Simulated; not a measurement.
# TiHO (quartet): correlated methods under varied settings at a displaced geometry (v1)

Aim: run TiHO (quartet) at one geometry under a spread of methods and options, and see what each costs and gives.

Computed with an electronic-structure code, Gaussian basis. Level: the settings change from run to run.

32 further runs of the same task are left out: 11 for a known fault of the program, 8 that didn't finish, 13 set aside as unsound or not needed. Runs told in other sessions of the task aren't counted.

### 1 The system

The geometry is a PBE0/def2-TZVP stationary point (not a proven minimum) with its atoms shifted at random (size 0.040 Å).

3 atoms, charge 0, spin multiplicity 4.

Atoms are counted from 1 here; the program's logs count them from 0.

Bond lengths: Ti1–O2 1.713 Å, Ti1–H3 1.800 Å. Angles: O2–Ti1–H3 178.3°.

### 2 HF (UHF)/cc-pVDZ

File in.yaml:

```yaml
crystal:
  periodic: [false, false, false]
  atoms:
    - {symbol: Ti, position_ang: [-0.015433, -0.009008, -0.028594]}
    - {symbol: O, position_ang: [-0.016266, -0.025151, -1.741247]}
    - {symbol: H, position_ang: [0.031698, 0.034159, 1.769840]}
basis:
  gaussian: {orbitals: cc-pVDZ}
magnetization: {spin_polarized: true, initial_magnetization: 3}
hamiltonian: {xc: hf}
accuracy: high
output: {orbitals: {seedname: orbitals}}
```

On the command line:

```console
dft run in.yaml --threads 1 --pin off --events-out ev --progress --plain --max-ram 2393MiB
```

Output, shortened:

```text
Functional definition: HF
  name "HF"
  cite "Fock, Z. Phys. 61, 126 (1930) doi:10.1007/BF01340294"
  parent pbe
[...]
1259 factors; integrals over basis functions are off by at most 3.6e-9 eV
[...]
mean field -25138.31609185 eV, -923.8160770130 hartree, gradient 2.6e-9 eV, S^2 3.759370; 9 other end points of the search recorded, 0 dependent functions left out
reference -25138.31609185 eV, -923.8160770130 hartree; 17, 14 occupied and 45, 48 virtual orbitals, 1259 factors
Total energy: -25138.31609185 eV, -923.8160770130 hartree
```

It took 33 s on 1 thread of Arm Neoverse V1, shared host.

From the report: ⟨S²⟩ of the determinant 3.759 (pure quartet: 3.75).

### 3 BCCD on ROHF/STO-3G

File in.yaml:

```yaml
crystal:
  periodic: [false, false, false]
  atoms:
    - {symbol: Ti, position_ang: [-0.015433, -0.009008, -0.028594]}
    - {symbol: O, position_ang: [-0.016266, -0.025151, -1.741247]}
    - {symbol: H, position_ang: [0.031698, 0.034159, 1.769840]}
basis:
  gaussian: {orbitals: STO-3G}
magnetization: {spin_polarized: false, initial_magnetization: 3}
correlation: {method: bccd, electrons: outside_noble_gas}
scf: {lower_state_search: off}
```

Launched as before.

Output, shortened:

```text
Functional definition: HF
  name "HF"
  cite "Fock, Z. Phys. 61, 126 (1930) doi:10.1007/BF01340294"
  parent pbe
[...]
324 factors; integrals over basis functions are off by at most 3.2e-4 eV
[...]
mean field -24873.58608437 eV, -914.0874286783 hartree, gradient 1.8e-6 eV, S^2 3.750000; 0 other end points of the search recorded, 0 dependent functions left out
10 core orbitals not correlated: weight in the atoms' cores, before any rotation towards them, 0.992 or more for the frozen orbitals, at most 0.010 for the correlated occupied ones
reference -24873.58608437 eV, -914.0874286783 hartree; 7, 4 occupied and 7, 10 virtual orbitals, 324 factors
second order -1.40790286 eV of doubles, -0.01275191 eV of singles
cycle   1  -1.59596251 eV  change   -1.8e-1 eV  update   8.3e-2
[...]
cycle  51  -1.79863784 eV  change   -4.4e-7 eV  update   5.1e-6
Total energy: -24875.38472221 eV, -914.1535273997 hartree
Checks for a lower state left out: stability, starts, cluster_reference, orbital_swaps, neighbouring_geometries, increment
```

Wall time 0.87 s (1 thread of Arm Neoverse V1, shared host).

From the report: correlation -1.7986 eV; largest double amplitude 0.08.

### 4 BCCD(T) on UHF/def2-SVP

File in.yaml:

```yaml
crystal:
  periodic: [false, false, false]
  atoms:
    - {symbol: Ti, position_ang: [-0.015433, -0.009008, -0.028594]}
    - {symbol: O, position_ang: [-0.016266, -0.025151, -1.741247]}
    - {symbol: H, position_ang: [0.031698, 0.034159, 1.769840]}
basis:
  gaussian: {orbitals: def2-SVP}
magnetization: {spin_polarized: true, initial_magnetization: 3}
correlation: {method: bccd_t, electrons: valence}
output: {forces: true}
```

Launched as before.

Output, shortened:

```text
Functional definition: HF
  name "HF"
  cite "Fock, Z. Phys. 61, 126 (1930) doi:10.1007/BF01340294"
  parent pbe
[...]
529 factors; integrals over basis functions are off by at most 1.5e-3 eV
[...]
mean field -25132.99321223 eV, -923.6204647947 hartree, gradient 1.6e-6 eV, S^2 3.758880; 40 other end points of the search recorded, 0 dependent functions left out
determinant -25132.99321223 eV, -923.6204647947 hartree, with singles and doubles -25143.63961200 eV, -924.0117127699 hartree
determinant -25132.82588704 eV, -923.6143157075 hartree, with singles and doubles -25143.19781916 eV, -923.9954771824 hartree
determinant -25132.82573403 eV, -923.6143100845 hartree, with singles and doubles -25143.19773402 eV, -923.9954740536 hartree
determinant -25132.81568981 eV, -923.6139409663 hartree, with singles and doubles -25143.18822962 eV, -923.9951247735 hartree
[...]
6 core orbitals not correlated: weight in the atoms' cores, before any rotation towards them, 1.000 or more for the frozen orbitals, at most 0.000 for the correlated occupied ones
reference -25132.99321223 eV, -923.6204647947 hartree; 11, 8 occupied and 33, 36 virtual orbitals, 529 factors
second order -9.49400388 eV of doubles, -0.00000000 eV of singles
cycle   1  -10.61667990 eV  change    7.9e-2 eV  update   3.7e-2
[...]
cycle   9  -10.63540405 eV  change   -1.6e-9 eV  update   2.3e-9
perturbative correction -0.48812574 eV, -0.0179382901 hartree
[...]
Total energy: -25144.11674202 eV, -924.0292469747 hartree
Atom 0 at    -0.015433    -0.009008    -0.028594 Å, force     0.000301     0.003945     0.412504 eV/Å
Atom 1 at    -0.016266    -0.025151    -1.741247 Å, force    -0.002437    -0.006619    -0.572427 eV/Å
Atom 2 at     0.031698     0.034159     1.769840 Å, force     0.002136     0.002674     0.159923 eV/Å
Dipole moment:    -0.001592     0.001167     0.226127 e Å
```

Run time: 100 s. Hardware: 1 thread of Arm Neoverse V1, shared host; peak memory 0.32 GiB.

From the report: ⟨S²⟩ of the determinant 3.759 (pure quartet: 3.75); correlation -11.1235 eV; largest double amplitude 0.05.

### 5 All runs side by side

```csv
level,correlated,functions,energy (eV),time
HF (UHF)/cc-pVDZ,,62,-25138.3161,33 s
BCCD on ROHF/STO-3G,outside noble gas,24,-24875.3847,0.87 s
BCCD(T) on UHF/def2-SVP,valence,50,-25144.1167,100 s
```

### 6 What came out

| quantity | value |
| --- | --- |
| runs | 3 |
| quickest | BCCD on ROHF/STO-3G, 0.87 s |
| slowest | BCCD(T) on UHF/def2-SVP, 100 s |

In words: Total energies in different bases, with other cores or another treatment of relativity can't be set against each other. BCCD(T) on UHF/def2-SVP took 114 times as long as BCCD on ROHF/STO-3G; the jobs differ in more than the method.
